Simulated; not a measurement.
# CuI: independent-particle optics, part 3 of 4

Aim: the dielectric function of CuI in the independent-particle picture, and how it depends on the functional and on the gap. The runs, in order: HSE06 for the gap; optics with PBE on 6×6×4; optics with r2SCAN on 6×6×4; optics with PBE and scissors to the HSE06 gap on 6×6×4; optics with PBE with spin-orbit coupling on 6×6×2.

Plane waves, PAW; no local fields, no excitons; no spin polarisation; no spin-orbit coupling unless a run is so named. Earlier steps stand in the parts before.

### 5 Optics, PBE + 1.50 eV scissors

The scissors of 1.496 eV comes from the difference of HSE06 and PBE direct gaps in separate runs.

The input, input.yaml:

```yaml
crystal:
  lattice:
    - [4.2469547059, 0.0, 0.0]
    - [-2.123477353, 3.677970664, 0.0]
    - [0.0, 0.0, 6.9996576868]
  atoms:
    - { symbol: Cu, position: [0.3333333333, 0.6666666667, 0.0064098744] }
    - { symbol: Cu, position: [0.6666666667, 0.3333333333, 0.5064098744] }
    - { symbol: I, position: [0.3333333333, 0.6666666667, 0.3785901256] }
    - { symbol: I, position: [0.6666666667, 0.3333333333, 0.8785901256] }
kpoints:
  mp_grid: { grid: [6, 6, 4] }
hamiltonian:
  xc: pbe
scf:
  occupations: { method: fixed }
output:
  optics:
    e_range: [0, 12]
    de: 0.05
    sigma: 0.1
    bands: { spectra_wanted_up_to: 12 }
    scissors: 1.496
```

Command:

```
dft run input.yaml --threads 4 --pin off --max-ram 3686MiB --backend cpu --events-out ev --progress --plain --runs-dir out
```

The program printed:

```text
Warning: RAYON_NUM_THREADS=4 ignored (pool sized by the plan → 4); use --threads N
Engine: dft, aarch64-unknown-linux-gnu
Pseudopotentials: kind: paw
Pseudopotential: Cu, paw, valence charge 19, recommended cutoff 420 eV (normal), Cu.paw
Pseudopotential: I, paw, valence charge 17, recommended cutoff 420 eV (normal), I.paw
Functional definition: PBE
  parameter kappa = 0.804
  parameter beta = 0.06672455060314922
  exchange = pbe_x(kappa = kappa, mu = beta*pi^2/3)
  correlation = pbe_c(beta = beta)
Crystal: 4 atoms, lattice volume = 109.336 Å³
Basis set: ecut = 420 eV, 2105 PW (Γ)
Bands: 44, of which v1, the nominal top of the filled ones, is band 36 counted from 1 (35 counted from 0)
Symmetry: 12 space group operations
Space group: P63mc (ITA 186), of the structure as read, at distance tolerance 4.8e-5 Å
k-points: 21 of 144 (time reversal used)
Non-local potential: Cu, projectors of the file, l = 0: 3, l = 1: 2, l = 2: 3, l = 3: 1
Non-local potential: I, projectors of the file, l = 0: 2, l = 1: 2, l = 2: 2, l = 3: 2
PAW form: soft (Blöchl's): semilocal exchange-correlation on the pseudo side does not see the compensation charge
PAW one-centre angular grid: Cu, 590 points (default); XC on 64 Gauss nodes
PAW one-centre angular grid: I, 590 points (default); XC on 64 Gauss nodes
Initial density: superposition of atomic densities (neutral atoms: chi_scale 0, normalization atom), corrected by the library's trained network
Initial wavefunctions: pseudopotential atomic-orbital guess
Functional: x = pbe(κ = 0.804, μ = 0.2195149727645171), c = pbe(β = 0.06672455060314922)
SCF iter   1: F=—  HF=-28276.708567 eV  |F-HF|=—  |Δ(HF+E_count)|=         —  Δρ=1.14e-3  dr2=9.42e-4  ethr=1.77e-3  ⟨swp⟩=5.1  Hψ=3168  notcnv=0  defer=120
preconditioner: auto → Resta (q_TF=auto, 2.545 Å⁻¹)  ε∞=6.5  [insulator: Δε(μ)=1.217 eV  Ē_g=9.069 eV  n_scr=34 (ndim 8)  ℏωp=21.3 eV  f_vac=0.172  ε∞_Penn≈6.5]
SCF iter   2: F=—  HF=-28276.709465 eV  |F-HF|=—  |Δ(HF+E_count)|=   8.98e-4  Δρ=1.16e-3  dr2=8.58e-4  ethr=1.31e-6  ⟨swp⟩=2.9  Hψ=2021  notcnv=0  defer=125
SCF iter   3: F=—  HF=-28276.709288 eV  |F-HF|=—  |Δ(HF+E_count)|=   1.77e-4  Δρ=3.03e-4  dr2=1.51e-4  ethr=1.19e-6  ⟨swp⟩=2.0  Hψ=1180  notcnv=0  defer=124
SCF iter   4: F=—  HF=-28276.709322 eV  |F-HF|=—  |Δ(HF+E_count)|=   3.36e-5  Δρ=1.23e-4  dr2=1.95e-5  ethr=2.09e-7  ⟨swp⟩=2.0  Hψ=1249  notcnv=0  defer=124
SCF iter   5: F=—  HF=-28276.709332 eV  |F-HF|=—  |Δ(HF+E_count)|=   1.03e-5  Δρ=4.29e-5  dr2=3.32e-6  ethr=2.71e-8  ⟨swp⟩=2.0  Hψ=1243  notcnv=0  defer=123
SCF iter   6: F=—  HF=-28276.709331 eV  |F-HF|=—  |Δ(HF+E_count)|=   8.95e-7  Δρ=1.61e-5  dr2=3.78e-7  ethr=4.61e-9  ⟨swp⟩=2.0  Hψ=1250  notcnv=0  defer=115
SCF iter   7: F=—  HF=-28276.709331 eV  |F-HF|=—  |Δ(HF+E_count)|=   5.26e-7  Δρ=1.71e-5  dr2=1.85e-7  ethr=5.25e-10  ⟨swp⟩=2.1  Hψ=1299  notcnv=0  defer=115
SCF iter   8: F=—  HF=-28276.709331 eV  |F-HF|=—  |Δ(HF+E_count)|=   9.53e-9  Δρ=5.28e-6  dr2=2.15e-8  ethr=2.57e-10  ⟨swp⟩=2.0  Hψ=1176  notcnv=0  defer=115
SCF iter   9: F=—  HF=-28276.709331 eV  |F-HF|=—  |Δ(HF+E_count)|=   1.70e-9  Δρ=8.71e-7  dr2=9.61e-10  ethr=2.98e-11  ⟨swp⟩=2.0  Hψ=1204  notcnv=0  defer=116
SCF iter  10: F=—  HF=-28276.709331 eV  |F-HF|=—  |Δ(HF+E_count)|=  5.68e-10  Δρ=1.58e-7  dr2=3.33e-11  ethr=1.33e-12  ⟨swp⟩=2.0  Hψ=1295  notcnv=0  defer=116
SCF iter  11: F=-28276.709331 eV  HF=-28276.709331 eV  |F-HF|=1.82e-11  |Δ(HF+E_count)|=  5.46e-11  Δρ=7.54e-8  dr2=4.97e-12  ethr=1.00e-12  ⟨swp⟩=11.9  Hψ=4204  notcnv=0
SCF 1 converged in 11 iterations: F = -28276.709331 eV  dr2 = 4.97e-12
NSCF: frozen V_eff on 21 k-points
Optics k sum: 0 of 21 k-points
[...]
output.optics: what the bands over the 61 summed would add to eps1, eps2 and the energy-loss function is held between a lower and an upper bound (9 Lanczos steps). eps1, eps2 and their loss function (loss_summed_bands) are given on every row as the summed bands alone make them. Along an axis, on a row where the two bounds hold the loss function to about 1 % of the greater of itself and 0.5 % of |1/eps|, its cell (loss_completed) is given, with the completed eps1 and eps2 that it is formed of (a cell that is left empty reads nan in the table and null in the record). The two bounds hold it so along every axis on all 241 rows up to 12.000 eV. The run works to bound the rows up to 12.000 eV and no higher ones: a peak of the loss function over that energy may be left empty with no warning. To have the run work for it, set output.optics.bands.spectra_wanted_up_to to a higher energy. perfect_screening_sum, loss_f_sum_n_eff and, beside carriers, perfect_screening_limit are those of loss_summed_bands: over the bounded function the two sums would run over rows that are not all bounded, and lack what the bands left out lay past the top of the energy grid. Bounded is said of the bands left out alone, which are those that the basis at basis.ecutwfc holds: it says nothing of that cutoff, of the k-point mesh, of what the sum inside its cells errs by (eps2_relative_error), of the factors of all_electron_strengths, nor of how far the SCF is converged. The bands left out are taken at the k-points, and what their mean over the points' cells stands off that by is in neither bound: the run's estimate of it, which the test of a row counts in, is 0.03 % of |eps| at the most among the values given; where the mean stood off by over 0.5 % the points' spread read 0.1 to 3 times that
SCF converged after 11 iterations
Free energy (F): -28276.709331 eV
Harris-Foulkes:  -28276.709331 eV  (|F-HF|=1.82e-11)
Internal energy: -28276.709331 eV  (E = F + TS)
E sigma→0 (E₀):  -28276.709331 eV
Fermi energy:    8.437234 eV
--- Per-component energies (eV) ---
  E_band       = -1719.723967
  E_kinetic    = 979.503632
  E_local      = -15175.904546  (includes V_loc(G=0)·N_el)
  E_nonlocal   = 626.603148
  E_hartree    = 7058.438626
  E_xc         = -430.955406
  E_vxc        = -482.758826  (∫ρ·V_xc dr)
  E_paw        = -12984.056703  (= ΣΔE_a)
  E_vpaw       = -1784.045085  (= ΣTr[D̂ρ^β])
  E_aug_tail   = 0.000658  (compensation charges beyond the density's cutoff)
  E_ewald      = -8350.338740
  E_smearing   = -0.000000  (= −TS)
  E_closure    = -0.000000  (closes the sum)
  Σ components = -28276.709331   (vs F -28276.709331, Δ=0.00e0)
--- Band table (eV; the first three rows and the last of 21) ---
  k-point 0: bands = ["-103.1271", "-103.1271", "-60.5423", "-60.5422", "-60.5393", "-60.5393", "-60.5393", "-60.5393", "-37.3553", "-37.3553", "-37.3521", "-37.3521", "-37.3519", "-37.3519", "-37.3471", "-37.3471", "-37.3469", "-37.3469", "-5.6971", "-5.1229", "2.6950", "4.6885", "4.7374", "4.7374", "4.7381", "4.7381", "6.4481", "6.4481", "6.5517", "6.5517", "6.5637", "7.7042", "7.7042", "8.3574", "8.4372", "8.4372", "9.6482", "10.4976", "13.2923", "13.2923", "13.4148", "14.4566", "14.4566", "16.3541"]
  k-point 1: bands = ["-103.1271", "-103.1271", "-60.5423", "-60.5422", "-60.5393", "-60.5393", "-60.5393", "-60.5393", "-37.3553", "-37.3552", "-37.3521", "-37.3521", "-37.3519", "-37.3519", "-37.3470", "-37.3470", "-37.3469", "-37.3469", "-5.6217", "-5.2172", "2.9668", "4.3720", "4.7341", "4.7341", "4.7345", "4.7345", "6.4691", "6.4691", "6.5438", "6.5438", "6.7040", "7.7487", "7.7969", "7.7969", "8.3146", "8.3146", "10.4242", "10.5984", "13.1856", "13.3865", "13.3865", "14.1751", "14.1751", "15.4246"]
  k-point 2: bands = ["-103.1271", "-103.1271", "-60.5422", "-60.5422", "-60.5393", "-60.5393", "-60.5393", "-60.5393", "-37.3553", "-37.3553", "-37.3520", "-37.3520", "-37.3520", "-37.3520", "-37.3470", "-37.3470", "-37.3470", "-37.3470", "-5.4288", "-5.4288", "3.6458", "3.6458", "4.7310", "4.7310", "4.7310", "4.7310", "6.5128", "6.5128", "6.5128", "6.5128", "7.1041", "7.1041", "8.0411", "8.0411", "8.0411", "8.0411", "10.8047", "10.8047", "13.7002", "13.7002", "13.7002", "13.7002", "13.8656", "13.8656"]
  k-point 20: bands = ["-103.1271", "-103.1271", "-60.5422", "-60.5422", "-60.5394", "-60.5394", "-60.5394", "-60.5394", "-37.3550", "-37.3550", "-37.3521", "-37.3521", "-37.3520", "-37.3520", "-37.3468", "-37.3468", "-37.3468", "-37.3468", "-4.9592", "-4.9592", "2.9726", "2.9726", "3.8926", "3.8926", "4.8030", "4.8030", "6.4167", "6.4167", "6.5475", "6.5475", "6.7240", "6.7240", "6.8408", "6.8408", "7.3185", "7.3185", "11.6869", "11.6869", "13.4663", "13.4663", "14.3096", "14.3096", "16.2625", "16.2625"]
```

Run time: 2.4 min. Hardware: 4 threads of Arm Neoverse V1, shared host; peak memory 0.97 GiB.

optics.tsv begins:

```
# eps_inf(xx yy zz) = 5.397631 5.397631 5.488556
# eps_inf_bands = all
# eps_inf_summed_bands(xx yy zz) = 5.246657 5.246657 5.337755
# eps_inf_completed(xx yy zz) = 5.397631 5.397631 5.488556
# eps2_relative_error = 0.0009
# eps_inf_relative_error = 0.0040
# f_sum_n_eff(xx yy zz) = 22.829845 22.829845 22.823699 of n_electrons = 72.000000
# n_bands = 61
# n_bands_set_by = photon_energy
# valid_up_to_ev = 18.065539
# least_direct_gap_ev = 1.210950e0 at k(fractional) = 0.000000 0.000000 0.000000, k_point = 0, channel = 0, bands = 35 36 (counted from 0)
```

The dielectric function from optics.tsv (yy equals xx), one row in 12 (narrow peaks fall between the rows):

```csv
E (eV),ε₂ xx,ε₂ zz,ε₁ xx,ε₁ zz
2.50,0.00,0.00,6.23,6.33
3.10,0.81,0.90,6.67,6.99
3.70,0.97,1.20,7.08,7.22
4.30,2.20,1.64,8.75,8.32
4.90,4.42,6.95,8.28,9.63
5.50,6.17,6.39,5.62,5.70
6.10,4.14,4.65,5.20,5.07
6.70,8.89,9.20,6.84,5.38
7.30,6.72,5.68,3.97,3.05
7.90,10.08,11.16,4.49,3.94
8.50,8.49,7.88,-3.81,-3.65
9.10,3.91,4.59,-1.71,-1.12
9.70,5.63,6.07,-1.23,-1.89
10.30,4.01,3.92,-2.21,-2.08
10.90,3.68,3.54,-2.35,-2.81
11.50,2.14,1.78,-1.86,-1.99
```

Tallest peaks of ε₂ (mean of the periodic axes): 7.0 at 5.35 eV, 9.8 at 6.80 eV, 11.6 at 8.20 eV.

(Continued in part 4 of 4.)
